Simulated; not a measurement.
# Y2H2C (P-3m1): notebook

One crystal, Y2H2C, is run at these levels: r2SCAN+U; tasks: relaxation of cell and atoms.

All numbers are computed with an electronic-structure code; they aren't measurements. Logs are shortened: lines on timing, memory, paths and dates and some standing lists are left out, and cuts for length are marked.

### Step 1. The structure

Symmetry: P-3m1, No. 164, trigonal system. The conventional cell has a = 3.656 Å, b = 3.656 Å, c = 5.997 Å, α = 90.00°, β = 90.00°, γ = 120.00°. Around Y (site symmetry 3m) lie 4 H at 2.28 to 2.33 Å and 3 C at 2.51 Å. Around C (site symmetry -3m) lie 6 Y at 2.51 Å. H (site symmetry 3m) has 4 Y at 2.28 to 2.33 Å and 3 H at 2.47 Å as nearest neighbours.

### Step 2. Relaxation of cell and atoms, r2SCAN+U

input.yaml reads:

```yaml
crystal:
  lattice:
    - [3.6556, 0.0, 0.0]
    - [-1.8278, 3.1658424661, 0.0]
    - [0.0, 0.0, 5.9973]
  atoms:
    - { symbol: "Y", position: [0.6666666667, 0.3333333333, 0.7735] }
    - { symbol: "Y", position: [0.3333333333, 0.6666666667, 0.2265] }
    - { symbol: C, position: [0.0, 0.0, 0.0] }
    - { symbol: H, position: [0.6666666667, 0.3333333333, 0.393] }
    - { symbol: H, position: [0.3333333333, 0.6666666667, 0.607] }
hamiltonian:
  xc: r2scan
  pseudopotentials: { kind: paw }
  hubbard: { sites: [{ species: "Y", l: d, u_eff: 5.0 }] }
kpoints:
  mp_grid: { grid: [8, 8, 5] }
scf:
  occupations: { method: fermi_dirac, width: 0.05 }
output:
  forces: true
  stress: true
  eigenvalues: true
relax:
  f_tol: 0.01
  max_steps: 40
  cell: { stress_tol: 0.05 }
```

Potentials or basis: built-in PAW.

Started as:

```
> dft run input.yaml --threads 2 --pin off --max-ram 5632MiB --backend cpu --events-out ev --progress --plain --runs-dir out
```

What it wrote:

```text
Warning: RAYON_NUM_THREADS=2 ignored (pool sized by the plan → 2); use --threads N
Y: projections on atomic orbitals take those of the free atom [Ar 3d10] 4s2 4p6 4d1 5s2, of charge +0.00 (hamiltonian.pseudopotentials.projection_atoms); the dataset's partial waves leave at most 3.7e-6 of an orbital's norm unspanned inside its sphere
C: projections on atomic orbitals take those of the free atom [He] 2s2 2p2, of charge +0.00 (hamiltonian.pseudopotentials.projection_atoms); the dataset's partial waves leave at most 3.7e-9 of an orbital's norm unspanned inside its sphere
H: projections on atomic orbitals take those of the free atom 1s1, of charge +0.00 (hamiltonian.pseudopotentials.projection_atoms); the dataset's partial waves leave at most 1.2e-11 of an orbital's norm unspanned inside its sphere
Engine: dft, aarch64-unknown-linux-gnu
Pseudopotentials: kind: paw
Pseudopotential: Y, paw, valence charge 11, recommended cutoff 500 eV (meta_gga), Y.paw
Pseudopotential: C, paw, valence charge 4, recommended cutoff 500 eV (meta_gga), C.paw
Pseudopotential: H, paw, valence charge 1, recommended cutoff 500 eV (meta_gga), H.paw
Functional definition: r2SCAN
  parameter k0 = 0.174
  parameter k1 = 0.065
  parameter a1 = 4.9479
  exchange = r2scan_x(k0 = k0, k1 = k1, a1 = a1)
  correlation = r2scan_c
Crystal: 5 atoms, lattice volume = 69.407 Å³
Basis set: ecut = 500 eV, 1761 PW (Γ), exchange–correlation on 108×108×180 points (64 copies of the dense FFT grid, shifted against one another)
Bands: 19, of which v1, the nominal top of the filled ones, is band 14 counted from 1 (13 counted from 0)
Symmetry: 12 space group operations
Space group: P-3m1 (ITA 164), of the structure as read, at distance tolerance 4.1e-5 Å
k-points: 40 of 320
Non-local potential: Y, projectors of the file, l = 0: 3, l = 1: 2, l = 2: 2, l = 3: 1
Non-local potential: C, projectors of the file, l = 0: 2, l = 1: 2, l = 2: 1
Non-local potential: H, projectors of the file, l = 0: 2, l = 1: 1
PAW form: soft (Blöchl's): semilocal exchange-correlation on the pseudo side does not see the compensation charge
PAW frozen core: Y, regenerated for the run's functional (the file was generated under x = pbe(κ = 0.804, μ = 0.2195149727645171), c = pbe(β = 0.06672455060314922))
PAW frozen core: C, regenerated for the run's functional (the file was generated under x = pbe(κ = 0.804, μ = 0.2195149727645171), c = pbe(β = 0.06672455060314922))
PAW one-centre angular grid: Y, 590 points (default); XC on 160 Gauss nodes
PAW one-centre angular grid: C, 302 points (default); XC on 239 of its mesh's 2573 points in the sphere
PAW one-centre angular grid: H, 302 points (default); XC on 160 Gauss nodes
Initial density: superposition of atomic densities (chi_scale 0.1, normalization cell, long waves of neutral atoms under a Hubbard term (reshape's long-wave potential 0.04 eV rms, cloud 2.66 Å wide))
Initial wavefunctions: pseudopotential atomic-orbital guess
Functional: x = r2scan, c = r2scan; τ floored in thin density (d = 2e-4 eV/Å³)
SCF iter   1: F=—  HF=-8001.544240 eV  |F-HF|=—  |Δ(HF+E_count)|=         —  Δρ=1.02e-1  dr2=1.28e1  dr2_τ=7.51e-1  ethr=3.10e-3  ⟨swp⟩=5.2  Hψ=3522  notcnv=0
preconditioner: auto → Resta (q_TF=auto, 2.345 Å⁻¹)  ε∞=2.4  [insulator: Δε(μ)=2.315 eV  Ē_g=18.135 eV  σ=0.050 eV  W_gap=1.00  n_scr=22 (ndim 8)  ℏωp=21.8 eV  f_vac=0.000  D(μ)=0.00/eV (n_scr^D=0)  ε∞_Penn≈2.4]
SCF iter   2: F=—  HF=-7999.109880 eV  |F-HF|=—  |Δ(HF+E_count)|=    2.43e0  Δρ=4.32e-2  dr2=1.04e0  dr2_τ=4.43e-1  ethr=3.10e-3  ⟨swp⟩=3.6  Hψ=1951  notcnv=0  defer=39
SCF iter   3: F=—  HF=-7999.295588 eV  |F-HF|=—  |Δ(HF+E_count)|=   1.86e-1  Δρ=1.99e-2  dr2=2.68e-1  dr2_τ=8.43e-3  ethr=3.10e-3  ⟨swp⟩=2.8  Hψ=1349  notcnv=0  defer=20
SCF iter   4: F=—  HF=-7999.380421 eV  |F-HF|=—  |Δ(HF+E_count)|=   8.48e-2  Δρ=3.99e-3  dr2=1.18e-2  dr2_τ=5.99e-4  ethr=9.58e-4  ⟨swp⟩=2.5  Hψ=1180  notcnv=0  defer=20
[... 96 lines left out ...]
Harris-Foulkes:  -7999.513946 eV  (|F-HF|=2.09e-11)
Internal energy: -7999.513944 eV  (E = F + TS)
E sigma→0 (E₀):  -7999.513945 eV
Entropy (-TS):   -0.000001 eV (-0.000 meV/atom)
Fermi energy:    10.053971 eV
--- Per-component energies (eV) ---
  E_band       = -240.350413
  E_kinetic    = 721.992259
  E_local      = -1377.368872  (includes V_loc(G=0)·N_el)
  E_nonlocal   = 126.578140
  E_hartree    = 448.561733
  E_xc         = -403.572528
  E_vxc        = -536.278345  (∫ρ·V_xc dr)
  E_hubbard    = 6.355473  (on-site DFT+U / exact-exchange correction)
  E_vhub       = 4.917860  (the Hubbard potential's part of the band-sum identity)
  E_paw        = -5783.860312  (= ΣΔE_a)
  E_vpaw       = -105.547395  (= ΣTr[D̂ρ^β])
  E_aug_tail   = -0.000856  (compensation charges beyond the density's cutoff)
  E_vtau       = 28.233389  (kinetic-family band-sum trace: ∫τ·v_τ [+ j·A + Jᵃ·Aᵃ] dr)
  E_ewald      = -1737.866299
  E_core_change = -0.332681  (= ΣΔE_core)
  E_smearing   = -0.000001  (= −TS)
  E_closure    = -0.000000  (closes the sum)
  Σ components = -7999.513946   (vs F -7999.513946, Δ=0.00e0)
--- Forces (eV/Å), atoms counted from 1 ---
  atom   1  Y      0.00000000     0.00000000     0.00083971
  atom   2  Y     -0.00000000     0.00000000    -0.00083971
  atom   3  C      0.00000000    -0.00000000     0.00000000
  atom   4  H      0.00000000     0.00000000    -0.00055900
  atom   5  H     -0.00000000     0.00000000     0.00055900
  max |Σ_I F_I| component: 1.16e-18 eV/Å
--- Stress (GPa, compression-positive) ---
        0.012988       0.000000      -0.000000
        0.000000       0.012988       0.000000
        0.000000       0.000000       0.014062
  P = ⅓ Tr σ = 0.0133 GPa (0.133 kbar)
--- Band table (eV; the first three rows and the last of 40) ---
  k-point 0: bands = ["-35.0904", "-34.9896", "-14.6767", "-14.2220", "-14.2220", "-14.1961", "-14.1598", "-14.1598", "-0.1598", "3.4847", "5.3000", "8.8749", "8.8749", "9.6318", "12.9180", "13.1769", "13.1769", "13.7822", "13.7822"]
  k-point 1: bands = ["-35.0865", "-34.9986", "-14.6483", "-14.2272", "-14.2194", "-14.2194", "-14.1624", "-14.1624", "-0.0632", "3.1340", "5.7146", "8.8531", "8.8531", "9.1819", "13.1975", "13.1975", "13.3526", "13.8542", "13.8542"]
  k-point 2: bands = ["-35.0751", "-35.0179", "-14.5896", "-14.2905", "-14.2145", "-14.2145", "-14.1671", "-14.1671", "0.1230", "2.6585", "6.3957", "8.4079", "8.8192", "8.8192", "13.1317", "13.1317", "13.8324", "13.9983", "14.2684"]
  k-point 39: bands = ["-35.0136", "-35.0113", "-14.5518", "-14.5274", "-14.4434", "-14.3210", "-14.2510", "-14.2380", "1.1969", "4.9296", "5.3868", "7.7358", "8.3226", "8.6627", "11.4644", "12.7084", "13.6690", "13.9721", "15.3184"]
Occupation matrices written to <dir>
--- Relaxed structure (7 steps of the walk, 6 accepted, 1 SCFs on fresh bases) ---
  F+E_penalty+E_count = -7999.51394559 eV   max|allowed force component| = 8.397e-4 eV/Å   (the final SCF, on the basis selected at the relaxed cell)
  cell:  # Å, volume = 75.0107 Å³
    - [3.734812757774463, -9.603064423939599e-34, 1.5435080706456448e-17]
    - [-1.8674063788872315, 3.2344427266109017, -7.717540353228224e-18]
    - [2.532246676891807e-17, 3.7474318921846404e-34, 6.209471981638358]
  atoms:
    - { symbol: Y, position: [0.6666666666666666, 0.3333333333333333, 0.781508929977525] }
    - { symbol: Y, position: [0.3333333333333333, 0.6666666666666666, 0.21849107002247484] }
    - { symbol: C, position: [-1.0613239934619939e-35, 2.1799091525603145e-35, -1.735504452980648e-19] }
    - { symbol: H, position: [0.6666666666666666, 0.3333333333333333, 0.3900579174559815] }
    - { symbol: H, position: [0.3333333333333333, 0.6666666666666666, 0.6099420825440184] }
```

Wall time 42 s (2 threads of Arm Neoverse V1, shared host); peak memory 0.63 GiB.

Results:

```yaml
Free_energy: -7999.5139 eV
Relaxed_volume: 15.00 Å³/atom
Relaxed_cell: a = 3.735 Å, b = 3.735 Å, c = 6.209 Å, α = 90.00°, β = 90.00°, γ = 120.00°
Space_group_after_relaxing_to_0.05_Å: P-3m1 (No. 164)
Energy_gained_by_relaxing: 26.6 meV/atom
Ionic_steps: 7
Pressure_after_relaxing: 0.0 GPa
Band_gap_on_the_k_mesh: 0.90 eV, indirect (least direct gap 1.65 eV)
```

The path:
| step | energy change (eV) | largest force (eV/Å) | volume (Å³) |
| --- | --- | --- | --- |
| 1 | 0.0000 | 0.5614 | 69.41 |
| 2 | -0.1086 | 0.6354 | 74.41 |
| 3 | -0.1300 | 0.0820 | 74.83 |
| 4 | -0.1308 | 0.0156 | 74.97 |
| 5 | -0.1308 | 0.0173 | 75.02 |
| 6 | -0.1309 | 0.0006 | 75.01 |
| 7 | -0.1329 | 0.0008 | 75.01 |

Final structure:
```yaml
crystal:
  lattice:
    - [3.73481, 0.00000, 0.00000]
    - [-1.86741, 3.23444, 0.00000]
    - [0.00000, 0.00000, 6.20947]
  atoms:
    - { symbol: Y, position: [0.66667, 0.33333, 0.78151] }
    - { symbol: Y, position: [0.33333, 0.66667, 0.21849] }
    - { symbol: C, position: [0.00000, 0.00000, 0.00000] }
    - { symbol: H, position: [0.66667, 0.33333, 0.39006] }
    - { symbol: H, position: [0.33333, 0.66667, 0.60994] }
```

Eigenvalues of the final occupation matrices:
```
  site  spin  trace               eigenvalues
site 1     1   0.78  0.09 0.09 0.13 0.23 0.23
site 2     1   0.78  0.09 0.09 0.13 0.23 0.23
```

Caveat: odd divisions of the mesh miss points on the zone boundary, where band edges often lie, so the gap on the mesh can be too wide; the plane-wave basis is chosen anew once the cell has moved, so the energies of steps on either side of that aren't comparable; the PAW data sets come from PBE, with cores solved anew for the run's functional, which leaves a small shift of forces and pressure; the U is typed as a test and isn't derived for this compound.

### Step 3. Relaxation of cell and atoms, r2SCAN+U

input.yaml, as its differences from that of step 2:

```diff
@@ -14,3 +14,3 @@
   pseudopotentials: { kind: paw }
-  hubbard: { sites: [{ species: "Y", l: d, u_eff: 5.0 }] }
+  hubbard: { sites: [{ species: "Y", l: d, u_eff: 6.0 }] }
 kpoints:
@@ -23,2 +23,6 @@
   eigenvalues: true
+  write_density: true
+  write_potential: true
+  elf: true
+  volumetric_format: npy
 relax:
```

Potentials or basis: built-in PAW.

Started as:

```
> dft run input.yaml --threads 2 --pin off --max-ram 5632MiB --backend cpu --events-out ev --progress --plain --runs-dir out
```

What it wrote:

```text
Warning: RAYON_NUM_THREADS=2 ignored (pool sized by the plan → 2); use --threads N
Y: projections on atomic orbitals take those of the free atom [Ar 3d10] 4s2 4p6 4d1 5s2, of charge +0.00 (hamiltonian.pseudopotentials.projection_atoms); the dataset's partial waves leave at most 3.7e-6 of an orbital's norm unspanned inside its sphere
C: projections on atomic orbitals take those of the free atom [He] 2s2 2p2, of charge +0.00 (hamiltonian.pseudopotentials.projection_atoms); the dataset's partial waves leave at most 3.7e-9 of an orbital's norm unspanned inside its sphere
H: projections on atomic orbitals take those of the free atom 1s1, of charge +0.00 (hamiltonian.pseudopotentials.projection_atoms); the dataset's partial waves leave at most 1.2e-11 of an orbital's norm unspanned inside its sphere
[... 6 set-up lines as earlier in the session ...]
[... 163 lines left out ...]
  k-point 2: bands = ["-35.4237", "-35.3657", "-14.9160", "-14.6265", "-14.5530", "-14.5530", "-14.5060", "-14.5060", "0.0590", "2.5402", "6.3302", "8.4375", "8.8446", "8.8446", "13.3035", "13.3035", "13.7711", "14.0108", "14.3072"]
  k-point 39: bands = ["-35.3645", "-35.3604", "-14.8665", "-14.8464", "-14.7646", "-14.6476", "-14.5886", "-14.5783", "1.2243", "4.8790", "5.3420", "7.7203", "8.3038", "8.6680", "11.6312", "12.8411", "13.7297", "13.9916", "15.1999"]
Occupation matrices written to <dir>
--- Relaxed structure (7 steps of the walk, 6 accepted, 1 SCFs on fresh bases) ---
  F+E_penalty+E_count = -7998.26800723 eV   max|allowed force component| = 5.404e-3 eV/Å   (the final SCF, on the basis selected at the relaxed cell)
  cell:  # Å, volume = 76.3685 Å³
    - [3.752416526565304, -1.58467293072397e-33, 1.9139531418463455e-17]
    - [-1.876208263282652, 3.2496880375861177, -9.569765709231726e-18]
    - [3.139991021323085e-17, 2.2484591353107843e-33, 6.262702727185622]
  atoms:
    - { symbol: Y, position: [0.6666666666666666, 0.33333333333333326, 0.7828299480497658] }
    - { symbol: Y, position: [0.33333333333333326, 0.6666666666666665, 0.21717005195023428] }
    - { symbol: C, position: [-7.643296189029259e-35, 4.30912274343319e-36, 1.1570029686537657e-19] }
    - { symbol: H, position: [0.6666666666666666, 0.33333333333333326, 0.3895001077788108] }
    - { symbol: H, position: [0.33333333333333326, 0.6666666666666665, 0.6104998922211894] }
```

Run time: 46 s. Hardware: 2 threads of Arm Neoverse V1, shared host; peak memory 0.63 GiB.

Results:

| Item | Value |
| --- | --- |
| Free energy | -7998.2680 eV |
| Relaxed volume | 15.27 Å³/atom |
| Relaxed cell | a = 3.752 Å, b = 3.752 Å, c = 6.263 Å, α = 90.00°, β = 90.00°, γ = 120.00° |
| Space group after relaxing (to 0.05 Å) | P-3m1 (No. 164) |
| Energy gained by relaxing | 38.3 meV/atom |
| Ionic steps | 7 |
| Pressure after relaxing | 0.0 GPa |
| Largest force after relaxing | 0.005 eV/Å |
| Band gap on the k mesh | 1.22 eV, indirect (least direct gap 1.86 eV) |

Forces on the atoms (eV/Å):
```
Y    0.000  0.000 -0.005
Y    0.000  0.000  0.005
C    0.000  0.000  0.000
H    0.000  0.000  0.003
H    0.000  0.000 -0.003
```

The path:
| step | energy change (eV) | largest force (eV/Å) | volume (Å³) |
| --- | --- | --- | --- |
| 1 | 0.0000 | 0.6088 | 69.41 |
| 2 | -0.1532 | 0.7156 | 74.53 |
| 3 | -0.1855 | 0.0947 | 76.01 |
| 4 | -0.1874 | 0.0428 | 76.23 |
| 5 | -0.1885 | 0.0258 | 76.45 |
| 6 | -0.1887 | 0.0055 | 76.37 |
| 7 | -0.1913 | 0.0054 | 76.37 |

Final structure:
```
Y C H
1.0
     3.75242    0.00000    0.00000
    -1.87621    3.24969    0.00000
     0.00000    0.00000    6.26270
Y C H
2 1 2
Direct
  0.66667 0.33333 0.78283
  0.33333 0.66667 0.21717
  0.00000 0.00000 0.00000
  0.66667 0.33333 0.38950
  0.33333 0.66667 0.61050
```

Levels at points of the mesh, in eV from the valence-band top:
```
            k point  band 10  band 11  band 12  band 13  band 14  band 15  band 16  band 17  band 18  band 19
 (0.00, 0.00, 0.00)    -6.17    -4.22    -0.63    -0.63     0.00     3.55     3.73     3.73     4.41     4.41
(0.00, -0.50, 0.00)    -5.16    -4.07    -1.70    -0.95    -0.63     1.22     4.40     4.60     4.61     5.70
```

Eigenvalues of the final occupation matrices:
| site | spin | trace | eigenvalues |
| --- | --- | --- | --- |
| site 1 | 1 | 0.74 | 0.08 0.08 0.12 0.23 0.23 |
| site 2 | 1 | 0.74 | 0.08 0.08 0.12 0.23 0.23 |

Caveat: odd divisions of the mesh miss points on the zone boundary, where band edges often lie, so the gap on the mesh can be too wide; the plane-wave basis is chosen anew once the cell has moved, so the energies of steps on either side of that aren't comparable; the PAW data sets come from PBE, with cores solved anew for the run's functional, which leaves a small shift of forces and pressure; the U is typed as a test and isn't derived for this compound.

### Step 4. Relaxation of cell and atoms, r2SCAN+U

input.yaml, as its differences from that of step 3:

```diff
@@ -14,3 +14,3 @@
   pseudopotentials: { kind: paw }
-  hubbard: { sites: [{ species: "Y", l: d, u_eff: 6.0 }] }
+  hubbard: { sites: [{ species: "Y", l: d, u_eff: 8.0 }] }
 kpoints:
@@ -23,6 +23,2 @@
   eigenvalues: true
-  write_density: true
-  write_potential: true
-  elf: true
-  volumetric_format: npy
 relax:
```

Started as:

```
> dft run input.yaml --threads 2 --pin off --max-ram 5632MiB --backend cpu --events-out ev --progress --plain --runs-dir out
```

Wall time 59 s (2 threads of Arm Neoverse V1, shared host); peak memory 0.64 GiB.

It converged, with:

```yaml
Free_energy: -7995.9342 eV
Relaxed_volume: 15.91 Å³/atom
Relaxed_cell: a = 3.792 Å, b = 3.792 Å, c = 6.389 Å, α = 90.00°, β = 90.00°, γ = 120.00°
Space_group_after_relaxing_to_0.05_Å: P-3m1 (No. 164)
Energy_gained_by_relaxing: 71.0 meV/atom
Ionic_steps: 10
Pressure_after_relaxing: 0.0 GPa
Band_gap_on_the_k_mesh: 1.83 eV, indirect (least direct gap 2.24 eV)
```

The path:
| step | energy change (eV) | largest force (eV/Å) | volume (Å³) |
| --- | --- | --- | --- |
| 1 | 0.0000 | 0.6816 | 69.41 |
| 2 | -0.1798 | 1.8340 | 79.91 |
| 3 | -0.3392 | 0.1204 | 80.57 |
| 4 | -0.3474 | 0.0778 | 79.39 |
| 5 | -0.3494 | 0.0379 | 79.13 |
| 6 | -0.3506 | 0.0179 | 79.41 |
| 7 | -0.3508 | 0.0027 | 79.51 |
| 8 | -0.3550 | 0.0029 | 79.51 |
| 9 | -0.3550 | 0.0008 | 79.56 |
| 10 | -0.3550 | 0.0008 | 79.56 |

Final structure:
```xyz
5
Lattice="3.7919 0.0000 0.0000 -1.8959 3.2839 0.0000 0.0000 0.0000 6.3891" Properties=species:S:1:pos:R:3 pbc="T T T"
Y     1.8959    1.0946    5.0183
Y     0.0000    2.1892    1.3707
C     0.0000    0.0000    0.0000
H     1.8959    1.0946    2.4819
H     0.0000    2.1892    3.9072
```

Levels at points of the mesh, in eV from the valence-band top:
```
            k point  band 12  band 13  band 14  band 15  band 16  band 17
 (0.00, 0.00, 0.00)    -0.36    -0.36     0.00     4.13     4.13     4.13
(0.00, -0.50, 0.00)    -1.57    -0.82    -0.41     1.83     4.29     4.48
```

Eigenvalues of the final occupation matrices:
```csv
site,spin,trace,eigenvalues
site 1,1,0.67,0.07 0.07 0.10 0.22 0.22
site 2,1,0.67,0.07 0.07 0.10 0.22 0.22
```

Caveat: odd divisions of the mesh miss points on the zone boundary, where band edges often lie, so the gap on the mesh can be too wide; the plane-wave basis is chosen anew once the cell has moved, so the energies of steps on either side of that aren't comparable; the PAW data sets come from PBE, with cores solved anew for the run's functional, which leaves a small shift of forces and pressure; the U is typed as a test and isn't derived for this compound.

### Step 5. Overview

```csv
U,gap on the mesh (eV),pressure (GPa),relaxed volume (Å³/atom)
Y d U = 5 eV,0.90,0.0,15.00
Y d U = 6 eV,1.22,0.0,15.27
Y d U = 8 eV,1.83,0.0,15.91
```

Alike in all rows: task relaxation of cell and atoms; level r2SCAN+U; potentials or basis built-in PAW; no spin polarisation; cell relaxed; k mesh 8 × 8 × 5; cutoff (eV) 500; smearing fermi-dirac 0.05 eV.

Caveats: odd divisions of the mesh miss points on the zone boundary, where band edges often lie, so the gap on the mesh can be too wide; the plane-wave basis is chosen anew once the cell has moved, so the energies of steps on either side of that aren't comparable; the PAW data sets come from PBE, with cores solved anew for the run's functional, which leaves a small shift of forces and pressure; the U is typed as a test and isn't derived for this compound.

Total energies depend on the potentials used, so only differences within one code and one set of settings carry meaning.
